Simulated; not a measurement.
**GeHBr₂ (doublet): relaxing a cheap start**

Where does this start of GeHBr₂ (doublet) end when it is relaxed?

Program: an electronic-structure code, Gaussian basis. Level of theory: UKS PBE0/def2-TZVP. These are calculated values, not measurements.

**1. Starting geometry**

4 atoms, charge 0, spin multiplicity 2.

Atoms are counted from 1 here; the program's logs count them from 0.

Bond lengths: Ge1–Br2 2.366 Å, Ge1–Br3 2.366 Å, Ge1–H4 1.635 Å. Angles: Br2–Ge1–Br3 105.6°, Br2–Ge1–H4 99.2°, Br3–Ge1–H4 99.2°.

The start was built by rule and, where that kept it together, relaxed with GFN2-xTB. Sticks and bond lists go by distance. No spin-orbit coupling is included. 

**2. The run**

File in.yaml:

```yaml
crystal:
  periodic: [false, false, false]
  atoms:
    - {symbol: Ge, position_ang: [-0.336419, -0.592344, -0.700024]}
    - {symbol: Br, position_ang: [1.796798, -0.652866, 0.320770]}
    - {symbol: Br, position_ang: [-1.477785, 1.214464, 0.314383]}
    - {symbol: H, position_ang: [-1.044644, -1.831572, 0.097722]}
basis:
  gaussian: {orbitals: def2-TZVP}
magnetization: {spin_polarized: true, initial_magnetization: 1}
hamiltonian: {xc: pbe0}
relax: {f_tol: 0.004, max_steps: 80}
```

On the command line:

```bash
dft run in.yaml --threads 1 --pin off --events-out ev --progress --plain --max-ram 2176MiB
```

What it wrote:

```text
Functional definition: PBE0
  name "PBE0"
  cite "Adamo & Barone, J. Chem. Phys. 110, 6158 (1999) doi:10.1063/1.478522"
  cite "Perdew, Burke & Ernzerhof, Phys. Rev. Lett. 77, 3865 (1996) doi:10.1103/PhysRevLett.77.3865"
  parent pbe
  parameter a = 0.25
  parameter kappa = 0.804
  parameter beta = 0.06672455060314922
  exchange = (1 - a)*pbe_x(kappa = kappa, mu = beta*pi^2/3) + a*exact_x
  correlation = pbe_c(beta = beta)
1076 factors; integrals over basis functions are off by at most 3.1e-4 eV
mean field evaluation 1: about -196604.3834 eV, gradient 1.4e1 eV
mean field evaluation 2: about -196603.8331 eV, gradient 1.9e1 eV
mean field evaluation 4: about -196605.1325 eV, gradient 5.9e-1 eV
mean field evaluation 8: about -196605.1807 eV, gradient 7.0e-2 eV
mean field evaluation 16: about -196605.1808 eV, gradient 1.1e-4 eV
mean field -196605.18075862 eV, -7225.1071291014 hartree, gradient 5.3e-5 eV, S^2 0.755273; 0 other end points of the search recorded, 0 dependent functions left out
the calculation of the forces begins
reference -196605.18078392 eV, -7225.1071300310 hartree; 52, 51 occupied and 98, 99 virtual orbitals, 1076 factors
relax step   1: F+E_penalty+E_count = -196605.18075862 eV  Δ(F+E_penalty+E_count) = +0.000e0 eV  max|allowed force component| = 1.674e0 eV/Å  Δτ_max = 0.0000 Å  (34 SCF iters, accepted)
these checks for a lower state are left out or cut short: starts, cluster_reference, orbital_swaps, neighbouring_geometries, increment
1076 factors; integrals over basis functions are off by at most 3.8e-4 eV
mean field -196605.32396642 eV, -7225.1123918911 hartree, gradient 3.4e-5 eV, S^2 0.753637; 0 other end points of the search recorded, 0 dependent functions left out
the calculation of the forces begins
reference -196605.32399199 eV, -7225.1123928309 hartree; 52, 51 occupied and 98, 99 virtual orbitals, 1076 factors
relax step   2: F+E_penalty+E_count = -196605.32396642 eV  Δ(F+E_penalty+E_count) = -1.432e-1 eV  max|allowed force component| = 4.257e-1 eV/Å  Δτ_max = 0.1947 Å  (35 SCF iters, accepted)
these checks for a lower state are left out or cut short: starts, cluster_reference, orbital_swaps, neighbouring_geometries, increment
1076 factors; integrals over basis functions are off by at most 4.2e-4 eV
mean field evaluation 32: about -196605.3460 eV, gradient 3.3e-4 eV
mean field -196605.34596032 eV, -7225.1132001517 hartree, gradient 1.4e-5 eV, S^2 0.753448; 0 other end points of the search recorded, 0 dependent functions left out
the calculation of the forces begins
reference -196605.34598583 eV, -7225.1132010893 hartree; 52, 51 occupied and 98, 99 virtual orbitals, 1076 factors
relax step   3: F+E_penalty+E_count = -196605.34596032 eV  Δ(F+E_penalty+E_count) = -2.199e-2 eV  max|allowed force component| = 6.263e-2 eV/Å  Δτ_max = 0.0559 Å  (37 SCF iters, accepted)
these checks for a lower state are left out or cut short: starts, cluster_reference, orbital_swaps, neighbouring_geometries, increment
1076 factors; integrals over basis functions are off by at most 4.2e-4 eV
mean field -196605.34631104 eV, -7225.1132130405 hartree, gradient 1.7e-5 eV, S^2 0.753469; 0 other end points of the search recorded, 0 dependent functions left out
the calculation of the forces begins
reference -196605.34633656 eV, -7225.1132139783 hartree; 52, 51 occupied and 98, 99 virtual orbitals, 1076 factors
relax step   4: F+E_penalty+E_count = -196605.34631104 eV  Δ(F+E_penalty+E_count) = -3.507e-4 eV  max|allowed force component| = 2.299e-3 eV/Å  Δτ_max = 0.0061 Å  (29 SCF iters, accepted)
1076 factors; integrals over basis functions are off by at most 4.2e-4 eV
mean field -196605.34631104 eV, -7225.1132130405 hartree, gradient 1.7e-5 eV, S^2 0.753469; 1 other end points of the search recorded, 0 dependent functions left out
the calculation of the forces begins
reference -196605.34633656 eV, -7225.1132139783 hartree; 52, 51 occupied and 98, 99 virtual orbitals, 1076 factors
Total energy: -196605.34633656 eV, -7225.1132139783 hartree
Atom 0 at    -0.345023    -0.606890    -0.541661 Å, force     0.000519     0.000902    -0.002299 eV/Å
Atom 1 at     1.812318    -0.629362     0.279660 Å, force     0.000930    -0.001448     0.000471 eV/Å
Atom 2 at    -1.465339     1.239721     0.273267 Å, force    -0.001721     0.000064     0.000466 eV/Å
Atom 3 at    -1.064007    -1.865788     0.021585 Å, force     0.000273     0.000483     0.001362 eV/Å
Dipole moment:    -0.127872    -0.224820    -0.170101 e Å
```

Wall time 93 s (1 thread of Intel Xeon Platinum 8488C, shared host); peak memory 0.56 GiB.

The steps of the relaxation:

```csv
step,energy from step 1 (eV),largest force component (eV/Å)
1,0.0000,1.6735
2,-0.1432,0.4257
3,-0.1652,0.0626
4,-0.1656,0.0023
```

Close pairs (by a distance rule), those that changed most:

```csv
bond,before (Å),after (Å),change (Å)
Ge1–H4,1.635,1.555,-0.080
Ge1–Br2,2.366,2.309,-0.057
Ge1–Br3,2.366,2.309,-0.057
```

Mulliken charges at the end point, from the report:

```csv
atom,value (e)
Ge1,0.44
Br2,-0.26
Br3,-0.26
H4,0.07
```

At the end: Bond lengths: Ge1–Br2 2.309 Å, Ge1–Br3 2.309 Å, Ge1–H4 1.555 Å. Angles: Br2–Ge1–Br3 109.6°, Br2–Ge1–H4 107.2°, Br3–Ge1–H4 107.2°.

**3. Outcome**

```
                  quantity            value
                     steps                4
             energy gained         0.166 eV
shift from the start (rms)          0.097 Å
              total energy  -196605.3463 eV
             dipole moment           1.49 D
                      ⟨S²⟩            0.753
```

What this shows: The bonds of the start are those of the end. Ge1–H4 went from 1.635 to 1.555 Å. No vibrations were run, so this is a stationary point, not a proven minimum, and this spin need not be the ground state's.
